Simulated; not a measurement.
# A two-dimensional sheet of SnO: a line through a two-coordinate scan, part 2 of 2

How does the energy of a two-dimensional sheet of SnO (4 atoms in the cell) vary with lattice constant a of the sheet (both vectors scaled alike), at thickness: height of Sn4 above Sn1, all heights scaled alike = 2.281 Å?

DFT PBE+D3(BJ), scalar-relativistic, plane waves, PAW. Earlier steps stand in the parts before.

### 7 Grid point (3.922 Å, 2.281 Å)

input.yaml reads:

```yaml
crystal:
  lattice:
    - [3.922, 0.0, 0.0]
    - [0.0, 3.922, 0.0]
    - [0.0, 0.0, 30.6327602731]
  atoms:
    - { symbol: Sn, position: [0.75, 0.25, 0.462768618] }
    - { symbol: O, position: [0.25, 0.25, 0.5] }
    - { symbol: O, position: [0.75, 0.75, 0.5] }
    - { symbol: Sn, position: [0.25, 0.75, 0.537231382] }
  periodic: [true, true, false]
basis:
  ecutwfc: 420
kpoints:
  mp_grid: { grid: [6, 6, 1] }
hamiltonian:
  xc: pbe
  pseudopotentials: { kind: paw, paw: { folder: soft_1 } }
  dispersion: d3bj
scf:
  occupations: { method: gaussian, width: 0.02 }
output:
  forces: true
  stress: true
  eigenvalues: true
  write_density: true
  write_potential: true
  elf: true
  volumetric_format: npy
```

Started as:

```console
$ dft run input.yaml --threads 1 --pin off --max-ram 3072MiB --backend cpu --events-out ev --progress --plain --runs-dir out
```

Output:

```text
Warning: RAYON_NUM_THREADS=1 ignored (pool sized by the plan → 1); use --threads N
Engine: dft, x86_64-unknown-linux-gnu
Pseudopotentials: kind: paw
Pseudopotential: Sn, paw, valence charge 14, recommended cutoff 420 eV (normal), <dir>
Pseudopotential: O, paw, valence charge 6, recommended cutoff 420 eV (normal), <dir>
Functional definition: PBE
  parameter kappa = 0.804
  parameter beta = 0.06672455060314922
  exchange = pbe_x(kappa = kappa, mu = beta*pi^2/3)
  correlation = pbe_c(beta = beta)
Crystal: 4 atoms, lattice volume = 471.196 Å³
Basis set: ecut = 420 eV, 9303 PW (Γ), exchange–correlation on 54×54×432 points (8 copies of the dense FFT grid, shifted against one another)
Bands: 24, of which v1, the nominal top of the filled ones, is band 20 counted from 1 (19 counted from 0)
Symmetry: 16 space group operations
Space group: P4/nmm (ITA 129), of the structure as read, at distance tolerance 7.8e-5 Å
k-points: 10 of 36
Non-local potential: Sn, projectors of the file, l = 0: 2, l = 1: 2, l = 2: 2, l = 3: 1
Non-local potential: O, projectors of the file, l = 0: 2, l = 1: 2, l = 2: 1
PAW form: soft (Blöchl's): semilocal exchange-correlation on the pseudo side does not see the compensation charge
PAW one-centre angular grid: Sn, 590 points (default); XC on 64 Gauss nodes
PAW one-centre angular grid: O, 110 points (default); XC on 64 Gauss nodes
Initial density: superposition of atomic densities (neutral atoms: chi_scale 0, normalization atom)
Initial wavefunctions: pseudopotential atomic-orbital guess
Functional: x = pbe(κ = 0.804, μ = 0.2195149727645171), c = pbe(β = 0.06672455060314922)
SCF iter   1: F=—  HF=-13188.042886 eV  |F-HF|=—  |Δ(HF+E_count)|=         —  Δρ=5.46e-2  dr2=1.69e1  ethr=3.10e-3  ⟨swp⟩=10.4  Hψ=1451  notcnv=0
preconditioner: auto → Resta (q_TF=auto, 1.809 Å⁻¹)  ε∞=1.4  [insulator: Δε(μ)=3.819 eV  Ē_g=18.045 eV  σ=0.020 eV  W_gap=1.00  n_scr=52 (ndim 8)  ℏωp=10.8 eV  f_vac=0.776  D(μ)=0.00/eV (n_scr^D=0)  ε∞_Penn≈1.4  vacuum switching on, ρ_ref=2.4e-2 e/Å³]
SCF iter   2: F=—  HF=-13186.463305 eV  |F-HF|=—  |Δ(HF+E_count)|=    1.58e0  Δρ=5.55e-2  dr2=1.37e1  ethr=3.10e-3  ⟨swp⟩=6.3  Hψ=843  notcnv=0
SCF iter   3: F=—  HF=-13184.008175 eV  |F-HF|=—  |Δ(HF+E_count)|=    2.46e0  Δρ=8.71e-3  dr2=4.30e-1  ethr=3.10e-3  ⟨swp⟩=5.5  Hψ=739  notcnv=0
SCF iter   4: F=—  HF=-13183.960563 eV  |F-HF|=—  |Δ(HF+E_count)|=   4.76e-2  Δρ=4.13e-3  dr2=1.30e-1  ethr=1.08e-3  ⟨swp⟩=3.2  Hψ=468  notcnv=0
SCF iter   5: F=—  HF=-13183.940955 eV  |F-HF|=—  |Δ(HF+E_count)|=   1.96e-2  Δρ=1.67e-3  dr2=2.49e-2  ethr=3.25e-4  ⟨swp⟩=3.1  Hψ=372  notcnv=0
SCF iter   6: F=—  HF=-13183.936337 eV  |F-HF|=—  |Δ(HF+E_count)|=   4.62e-3  Δρ=2.92e-4  dr2=5.90e-4  ethr=6.22e-5  ⟨swp⟩=3.7  Hψ=486  notcnv=0
SCF iter   7: F=—  HF=-13183.936464 eV  |F-HF|=—  |Δ(HF+E_count)|=   1.27e-4  Δρ=2.58e-4  dr2=6.44e-4  ethr=1.48e-6  ⟨swp⟩=2.9  Hψ=519  notcnv=0
SCF iter   8: F=—  HF=-13183.936339 eV  |F-HF|=—  |Δ(HF+E_count)|=   1.25e-4  Δρ=9.21e-5  dr2=6.35e-5  ethr=1.48e-6  ⟨swp⟩=2.6  Hψ=350  notcnv=0
SCF iter   9: F=—  HF=-13183.936391 eV  |F-HF|=—  |Δ(HF+E_count)|=   5.23e-5  Δρ=1.02e-5  dr2=8.93e-7  ethr=1.59e-7  ⟨swp⟩=3.0  Hψ=373  notcnv=0
SCF iter  10: F=-13183.936391 eV  HF=-13183.936391 eV  |F-HF|=6.62e-9  |Δ(HF+E_count)|=   7.30e-8  Δρ=1.15e-6  dr2=8.51e-9  ethr=2.50e-10  ⟨swp⟩=16.3  Hψ=2988  notcnv=0
SCF 1 converged in 10 iterations: F = -13183.936391 eV  dr2 = 8.51e-9
WARN: The output density's exchange-correlation potential varies sharply where the density is thin. Do not read a vacuum level from v_tot or v_xc, or from such a field of the output density. On a cell that repeats whose density bears no net charge and no dipole along the vacuum's axis use v_es (v_loc + v_h of the components); under efield.dipole_correction with no amplitude use v_es + v_field, which holds any external_charges[].barrier, or the levels of the report's work_function block, which leave it out; under a non-zero efield.amplitude the vacuum is tilted and has no level; on a cell that repeats and bears such a dipole with no correction it is tilted too, and efield.dipole_correction with no amplitude gives each side of its ramp a level where efield: is served; in a cell that repeats whose density bears a net charge (total_charge, or a fill off its count) it is curved and has none; of a slab under crystal.periodic whose density bears no net charge use v_es, which has a level on each side, short of where the two are joined; of another it falls or rises all the way out and has none; of a slab beside external_charges read slab_vacuum_level instead, which it has where they leave it neutral. The grid or the basis barely resolves most such structure, and the values can differ between equally converged runs; as a rule a tighter scf.convergence.dr2_threshold does not remove it. Where the density itself ripples (under the LDA too) a higher basis.ecutwfc lessens it. The files hold the spikes' plane waves up to the density's cutoff. Files: v_tot_of_output_density and the like, and their columns of v_z.tsv (output.write_potential); v_xc_of_output_density and the like, and their columns of v_comp_z.tsv (output.write_potential_components). Measured: with its Gaussian average of σ = 0.25 Å subtracted twice, the exchange-correlation potential is over 0.1 eV at 26 of the grid points where the equally averaged density (valence and model cores) is under 1e-3 e/Å³, and 0.219 eV at the most among them, at an averaged density of 9.3e-4 e/Å³. The input density's (outcome.potential() and, of a run that writes arrays, v_tot and v_xc) is over 0.1 eV, so measured, at 26 points of its own thin density, 0.220 eV at the most. See output.write_potential in the manual, Limitations
SCF converged after 10 iterations
Free energy (F): -13183.936391 eV
Harris-Foulkes:  -13183.936391 eV  (|F-HF|=6.62e-9)
Internal energy: -13183.936391 eV  (E = F + TS)
E sigma→0 (E₀):  -13183.936391 eV
Fermi energy:    -3.882633 eV
--- Per-component energies (eV) ---
  E_band       = -738.350062
  E_kinetic    = 668.998309
  E_local      = -63562.326217  (includes V_loc(G=0)·N_el)
  E_nonlocal   = 394.760152
  E_hartree    = 31416.012428
  E_xc         = -393.570629
  E_vxc        = -340.993838  (∫ρ·V_xc dr)
  E_paw        = -9062.526037  (= ΣΔE_a)
  E_vpaw       = -730.820135  (= ΣTr[D̂ρ^β])
  E_aug_tail   = 0.002098  (compensation charges beyond the density's cutoff)
  E_ewald      = 27355.235575
  E_disp       = -0.522070  (pairwise vdW)
  E_smearing   = -0.000000  (= −TS)
  E_closure    = 0.000000  (closes the sum)
  Σ components = -13183.936391   (vs F -13183.936391, Δ=0.00e0)
--- Forces (eV/Å), atoms counted from 1 ---
  atom   1  Sn     0.00000000     0.00000000    -0.11578605
  atom   2  O      0.00000000     0.00000000     0.00000000
  atom   3  O      0.00000000     0.00000000     0.00000000
  atom   4  Sn     0.00000000     0.00000000     0.11578605
  max |Σ_I F_I| component: 1.62e-27 eV/Å
--- 2D stress c σ (N/m, compression-positive) ---
       -1.586260       0.000000       0.000000
        0.000000      -1.586260       0.000000
        0.000000       0.000000       0.000000
  P = ½ c Tr σ = -1.5863 N/m
--- Band table (eV; the first three rows and the last of 10) ---
  k-point 0: bands = ["-25.9024", "-25.5583", "-25.5438", "-25.5438", "-25.5292", "-25.5056", "-25.4928", "-25.4843", "-25.4685", "-25.4685", "-23.7273", "-21.5054", "-11.9000", "-9.9278", "-9.9278", "-9.0008", "-7.3181", "-7.1368", "-7.1368", "-5.2586", "-2.5214", "-2.4682", "-0.1675", "-0.0822"]
  k-point 1: bands = ["-25.8887", "-25.5700", "-25.5461", "-25.5398", "-25.5345", "-25.5267", "-25.4987", "-25.4904", "-25.4681", "-25.4632", "-23.5470", "-21.6259", "-11.8787", "-9.8833", "-9.7656", "-9.4575", "-7.5675", "-7.3567", "-6.9414", "-5.2441", "-1.9837", "-1.8943", "-0.7598", "0.1021"]
  k-point 2: bands = ["-25.8501", "-25.6800", "-25.5504", "-25.5447", "-25.5294", "-25.5202", "-25.4837", "-25.4807", "-25.4697", "-25.4611", "-23.0900", "-21.9810", "-11.7433", "-10.4348", "-9.5562", "-9.3085", "-8.0889", "-7.9271", "-6.4864", "-5.3322", "-1.7379", "-1.4399", "-0.7005", "-0.3252"]
  k-point 9: bands = ["-25.8184", "-25.8184", "-25.5401", "-25.5401", "-25.5114", "-25.5114", "-25.4583", "-25.4583", "-25.4552", "-25.4552", "-22.3163", "-22.3163", "-12.7036", "-12.7036", "-8.9560", "-8.9560", "-6.4919", "-6.4919", "-6.0179", "-6.0179", "-2.1824", "-2.1824", "-0.0608", "-0.0608"]
```

Run time: 4.7 s. Hardware: 1 thread of AMD EPYC 9R45 (Zen 5), shared host; peak memory 0.59 GiB.

Read from this run: gap on the mesh 2.72 eV; ionisation potential 5.24 eV; electron affinity 2.52 eV.

Plane-averaged electrostatic potential energy of an electron across the slab, counted from the valence-band top:

(z (Å), V (eV)): (8.23, 5.24), (8.51, 5.24), (8.79, 5.24), (9.08, 5.24), (9.36, 5.24), (9.64, 5.24), (9.93, 5.24), (10.21, 5.24), (10.49, 5.24), (10.78, 5.24), (11.06, 5.23), (11.35, 5.21), (11.63, 5.18), (11.91, 5.12), (12.20, 4.98), (12.48, 4.71), (12.76, 4.15), (13.05, 3.06), (13.33, 0.59), (13.61, -2.20), (13.90, -2.66), (14.18, -2.31), (14.47, -2.89), (14.75, -4.68), (15.03, -6.20), (15.60, -6.20), (15.88, -4.68), (16.17, -2.89), (16.45, -2.31), (16.73, -2.66), (17.02, -2.20), (17.30, 0.59), (17.59, 3.06), (17.87, 4.15), (18.15, 4.71), (18.44, 4.98), (18.72, 5.12), (19.00, 5.18), (19.29, 5.21), (19.57, 5.23), (19.85, 5.24), (20.14, 5.24), (20.42, 5.24), (20.71, 5.24), (20.99, 5.24), (21.27, 5.24), (21.56, 5.24), (21.84, 5.24), (22.12, 5.24), (22.41, 5.24)

Density in a lattice plane of the grid's cell (edges 3.92 and 30.63 Å, at 0.250 of the third edge), which holds Sn and O.

Values in e/Å³, 12 rows by 6 columns:
```
0.00 0.00 0.00 0.00 0.00 0.00
0.00 0.00 0.00 0.00 0.00 0.00
0.00 0.00 0.00 0.00 0.00 0.00
0.00 0.00 0.00 0.00 0.00 0.00
0.01 0.01 0.01 0.01 0.00 0.00
0.40 5.46 5.46 0.40 0.19 0.19
0.06 0.02 0.02 0.06 0.15 0.15
0.00 0.00 0.00 0.00 0.00 0.00
0.00 0.00 0.00 0.00 0.00 0.00
0.00 0.00 0.00 0.00 0.00 0.00
0.00 0.00 0.00 0.00 0.00 0.00
0.00 0.00 0.00 0.00 0.00 0.00
```
Columns run along the first of these edges and rows up along the second, over one cell in 6 and 12 even steps from the bottom left corner. Atoms in the plane (fractional): Sn at (0.75, 0.46), O at (0.25, 0.50).

ELF in the same plane.

Ten even steps from '0' (0.00) to '9' (0.95):
```
000000
000000
000000
000000
000000
000000
000000
000000
000000
566511
411400
800899
000011
000000
000000
000000
000000
000000
000000
000000
```
Columns run along the first of these edges and rows up along the second, over one cell in 6 and 20 even steps from the bottom left corner. Atoms in the plane (fractional): Sn at (0.75, 0.46), O at (0.25, 0.50).

Both are smooth fields of the valence electrons: close to the nuclei they are not physical.

Maxima of ELF outside the ion cores: 0.95 outside the outer layer, 2.1 Å from Sn; 0.83 in the shell around O, 0.6 Å from O.

### 8 The run at (3.973 Å, 2.281 Å)

Edit input.yaml of step 7 so:

```diff
@@ -2,4 +2,4 @@
   lattice:
-    - [3.922, 0.0, 0.0]
-    - [0.0, 3.922, 0.0]
+    - [3.973, 0.0, 0.0]
+    - [0.0, 3.973, 0.0]
     - [0.0, 0.0, 30.6327602731]
@@ -25,5 +25 @@
   eigenvalues: true
-  write_density: true
-  write_potential: true
-  elf: true
-  volumetric_format: npy
```

Started as:

```console
$ dft run input.yaml --threads 1 --pin off --max-ram 3072MiB --backend cpu --events-out ev --progress --plain --runs-dir out
```

Output:

```text
[... 36 lines left out ...]
SCF 1 converged in 11 iterations: F = -13183.882418 eV  dr2 = 2.33e-10
SCF converged after 11 iterations
Free energy (F): -13183.882418 eV
Harris-Foulkes:  -13183.882418 eV  (|F-HF|=8.91e-11)
Internal energy: -13183.882418 eV  (E = F + TS)
E sigma→0 (E₀):  -13183.882418 eV
Fermi energy:    -3.860277 eV
--- Per-component energies (eV) ---
  E_band       = -733.770420
  E_kinetic    = 667.312487
  E_local      = -62056.715464  (includes V_loc(G=0)·N_el)
  E_nonlocal   = 394.502737
  E_hartree    = 30665.870546
  E_xc         = -393.134788
  E_vxc        = -340.371090  (∫ρ·V_xc dr)
  E_paw        = -9062.090528  (= ΣΔE_a)
  E_vpaw       = -730.241246  (= ΣTr[D̂ρ^β])
  E_aug_tail   = 0.002112  (compensation charges beyond the density's cutoff)
  E_ewald      = 26600.878672
  E_disp       = -0.508193  (pairwise vdW)
  E_smearing   = -0.000000  (= −TS)
  E_closure    = -0.000000  (closes the sum)
  Σ components = -13183.882418   (vs F -13183.882418, Δ=0.00e0)
--- Forces (eV/Å), atoms counted from 1 ---
  atom   1  Sn     0.00000000     0.00000000     0.16241921
  atom   2  O      0.00000000     0.00000000     0.00000000
  atom   3  O      0.00000000     0.00000000    -0.00000000
  atom   4  Sn     0.00000000     0.00000000    -0.16241921
  max |Σ_I F_I| component: 1.67e-16 eV/Å
--- 2D stress c σ (N/m, compression-positive) ---
       -2.678131       0.000000       0.000000
        0.000000      -2.678131       0.000000
        0.000000       0.000000       0.000000
  P = ½ c Tr σ = -2.6781 N/m
--- Band table (eV; the first three rows and the last of 10) ---
  k-point 0: bands = ["-25.7976", "-25.4951", "-25.4870", "-25.4870", "-25.4753", "-25.4547", "-25.4411", "-25.4346", "-25.4199", "-25.4199", "-23.4195", "-21.3775", "-11.6671", "-9.6943", "-9.6943", "-8.9761", "-7.1411", "-7.0031", "-7.0031", "-5.1756", "-2.5552", "-2.5085", "-0.1546", "-0.0841"]
  k-point 1: bands = ["-25.7844", "-25.5043", "-25.4892", "-25.4830", "-25.4799", "-25.4668", "-25.4487", "-25.4388", "-25.4195", "-25.4165", "-23.2593", "-21.4900", "-11.6558", "-9.6452", "-9.5376", "-9.4111", "-7.3841", "-7.2144", "-6.8068", "-5.1655", "-2.0299", "-1.9528", "-0.7555", "0.1026"]
  k-point 2: bands = ["-25.7476", "-25.5950", "-25.4933", "-25.4888", "-25.4726", "-25.4621", "-25.4330", "-25.4328", "-25.4207", "-25.4152", "-22.8444", "-21.8202", "-11.5464", "-10.3331", "-9.3168", "-9.0960", "-7.8837", "-7.7631", "-6.3779", "-5.2656", "-1.6937", "-1.4082", "-0.7800", "-0.3947"]
  k-point 9: bands = ["-25.7159", "-25.7159", "-25.4830", "-25.4830", "-25.4563", "-25.4563", "-25.4104", "-25.4104", "-25.4103", "-25.4103", "-22.1388", "-22.1388", "-12.4669", "-12.4669", "-8.7086", "-8.7086", "-6.3704", "-6.3704", "-5.9878", "-5.9878", "-2.1612", "-2.1612", "-0.0476", "-0.0476"]
```

Run time: 4.1 s. Hardware: 1 thread of AMD EPYC 9R45 (Zen 5), shared host; peak memory 0.6 GiB.

Read from this run: gap on the mesh 2.61 eV; ionisation potential 5.17 eV; electron affinity 2.56 eV.

### 9 Results

The summary covers parts 1 to 2.

```
lattice constant a of the sheet (both vectors scaled alike) (Å)  step  energy (meV/atom)  slope (meV/atom per Å)  band gap on the k-mesh (eV)
                                                          3.667     3               67.5                    −758                         3.23
                                                          3.718     4               34.8                    −526                         3.19
                                                          3.769     –               13.4                    −317                         3.12
                                                          3.820     5                2.1                    −129                         2.98
                                                          3.871     6                0.0                      41                         2.85
                                                          3.922     7                6.0                     194                         2.72
                                                          3.973     8               19.5                     332                         2.61
```

Energies count from the lowest point of the line. Rows without a step come from runs not printed here or follow by symmetry. Slopes come from the forces (and the stress, where the cell changes), not from differences of energies.

Of the points computed the energy is lowest at 3.871 Å. A fit to energies and slopes at the lowest point and its two neighbours puts the minimum at 3.8580 Å, with a curvature of about 3200 meV/atom per Å². The highest point computed, at 3.667 Å, lies 67.5 meV/atom above the lowest. This is one cut through a surface in two coordinates; the map's lowest point lies off it.

The gaps are Kohn-Sham values of a semilocal functional, not quasiparticle or optical gaps. Such gaps usually fall short of the measured ones. Spin-orbit coupling is left out, though the cell holds Sn; it can move the gap.
